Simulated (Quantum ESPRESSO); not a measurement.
The system is ZrB.

```xyz
2
Lattice="0.0000 2.3250 2.3250 2.3250 0.0000 2.3250 2.3250 2.3250 0.0000" Properties=species:S:1:pos:R:3 pbc="T T T"
Zr    0.0000    0.0000    0.0000
B     2.3250    2.3250    2.3250
```

Program: Quantum ESPRESSO 7.5. Alike in all runs: task single point; level PBEsol+U; potentials or basis GBRV 1.5 PBEsol; no spin polarisation; cell as given; k mesh 10 × 10 × 10; cutoff (eV) 612; smearing fermi-dirac 0.05 eV.

Q: Order these runs on this cell by their pressure, lowest first.
A. U Zr d U = 3 eV
B. U Zr d U = 1 eV
C. U Zr d U = 2 eV
D. U Zr d U = 6 eV
E. U Zr d U = 8 eV

A: B (30.6 GPa), C (32.4 GPa), A (34.4 GPa), D (41.0 GPa), E (47.0 GPa).

Caveats: the pressure on the cell as given is tens of GPa; U without spin polarisation on a metal has little footing; the U is typed as a test and isn't derived for this compound.

Cost: 5 timed runs behind this (PBEsol+U single point; inputs of 2 atoms) took 8 to 15 s of wall time each (median 12 s), on 2 MPI ranks of Intel Xeon Platinum 8375C (Ice Lake). The hosts were shared with other jobs, which can slow a run.
